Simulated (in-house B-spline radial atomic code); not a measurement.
# Pu⁵⁶⁺: excited configurations

Aim: the energies of several excited configurations of Pu⁵⁶⁺ above a reference configuration, each from its own self-consistent run.

Method: Dirac-Hartree-Fock, average of configuration, Fermi nucleus, basis-set limit. Code: in-house B-spline radial atomic code version 1.

## Step 1: Starting point

- element: plutonium (Z = 94)
- charge: +56
- electrons: 38
- configuration: [Kr] 4d2
- Hamiltonian: Dirac-Coulomb
- nucleus: Fermi, rms radius 5.895 fm

Outer shells as boxes (Hund's rule):

[Kr] 4d2
```
[Kr] core
4d [↑ ][↑ ][  ][  ][  ]
```

The boxes draw the filling by Hund's rule, which heavy ions in jj coupling don't follow; these runs average over all states of the configuration.

Input settings:

```ini
Z = 94
electrons = 38.0
configuration = [Kr] 4d2
hamiltonian = dirac
method = hf
spin_polarised = False
nucleus = fermi
rms_radius = 5.8948
mass_number = 244
atomic_mass = 244.064204401
speed_of_light = 137.035999084
```

The reference is known from an earlier run: -27224.134344 hartree in all. Up to eight levels, counted from the top:

| orbital | occupation | energy (eV) | <r> (bohr) |
| --- | --- | --- | --- |
| 3p3/2 | 4 | -7593.65 | 0.1493 |
| 3d3/2 | 4 | -7024.29 | 0.1287 |
| 3d5/2 | 6 | -6817.53 | 0.1339 |
| 4s1/2 | 2 | -4208.44 | 0.2839 |
| 4p1/2 | 2 | -4031.67 | 0.2791 |
| 4p3/2 | 4 | -3691.44 | 0.3048 |
| 4d3/2 | 0.8 | -3450.83 | 0.2914 |
| 4d5/2 | 1.2 | -3382.66 | 0.2984 |

## Step 2: [Kr] 4d1 7s1

Input settings:

```ini
Z = 94
electrons = 38.0
configuration = [Kr] 4d1 7s1
hamiltonian = dirac
method = hf
spin_polarised = False
nucleus = fermi
rms_radius = 5.8948
mass_number = 244
atomic_mass = 244.064204401
speed_of_light = 137.035999084
```

## Step 3: Configuration [Ar] 3d10 4s2 4p5 4d2 7p1

Changes to the settings of step 2:

```diff
@@ -2,3 +2,3 @@
 electrons = 38.0
-configuration = [Kr] 4d1 7s1
+configuration = [Ar] 3d10 4s2 4p5 4d2 7p1
 hamiltonian = dirac
```

## Step 4: [Ar] 3d9 4s2 4p6 4d2 8d1

Changes to the settings of step 3:

```diff
@@ -2,3 +2,3 @@
 electrons = 38.0
-configuration = [Ar] 3d10 4s2 4p5 4d2 7p1
+configuration = [Ar] 3d9 4s2 4p6 4d2 8d1
 hamiltonian = dirac
```

## Step 5: Run with [Ar] 3d10 4s2 4p5 4d2 7s1

Changes to the settings of step 4:

```diff
@@ -2,3 +2,3 @@
 electrons = 38.0
-configuration = [Ar] 3d9 4s2 4p6 4d2 8d1
+configuration = [Ar] 3d10 4s2 4p5 4d2 7s1
 hamiltonian = dirac
```

## Step 6: [Kr] 4d1 8p1

Changes to the settings of step 5:

```diff
@@ -2,3 +2,3 @@
 electrons = 38.0
-configuration = [Ar] 3d10 4s2 4p5 4d2 7s1
+configuration = [Kr] 4d1 8p1
 hamiltonian = dirac
```

Before running: How far above the reference does each configuration lie (order and size, in eV)?

The runs gave:

| net move | configuration | energy above the reference (eV) | with Breit, QED, recoil (eV) | largest <r> (bohr) |
| --- | --- | --- | --- | --- |
| 4d → 7s | [Kr] 4d1 7s1 | 2289.40 | 2288.18 | 1.04 |
| 4d → 8p | [Kr] 4d1 8p1 | 2613.41 | 2611.55 | 1.47 |
| 4p → 7s | [Ar] 3d10 4s2 4p5 4d2 7s1 | 2684.41 | 2679.94 | 1.04 |
| 4p → 7p | [Ar] 3d10 4s2 4p5 4d2 7p1 | 2742.19 | 2737.38 | 1.10 |
| 3d → 8d | [Ar] 3d9 4s2 4p6 4d2 8d1 | 6135.42 | 6127.42 | 1.49 |

Quantum defects of the promoted electron, δ = n − ζ/√(−2ε) with ζ = 57 and ε its orbital energy in hartree:

| promotion | δ |
| --- | --- |
| 4d → 7s | 0.716 |
| 4d → 8p | 0.546 |
| 4p → 7s | 0.716 |
| 4p → 7p | 0.547 |
| 3d → 8d | 0.359 |

**Reading.** At the bottom stands 4d → 7s (2289.40 eV), at the top 3d → 8d (6135.42 eV). Koopmans' estimate of the ionisation threshold is 3382.66 eV; 1 configuration exceeds it by over 2 % and could autoionise. Of those tabulated, the defect is largest for 7s (0.72) and least for 8d (0.36). Two partly filled shells share a symmetry and can mix in the average, which may lower the energy, for: 4p → 7p; 3d → 8d. These are averages over configurations, without correlation, not spectroscopic levels.

Cost: 6 timed runs behind this took 0.56 to 0.71 s of wall time each (median 0.64 s), on one thread (processor not recorded).
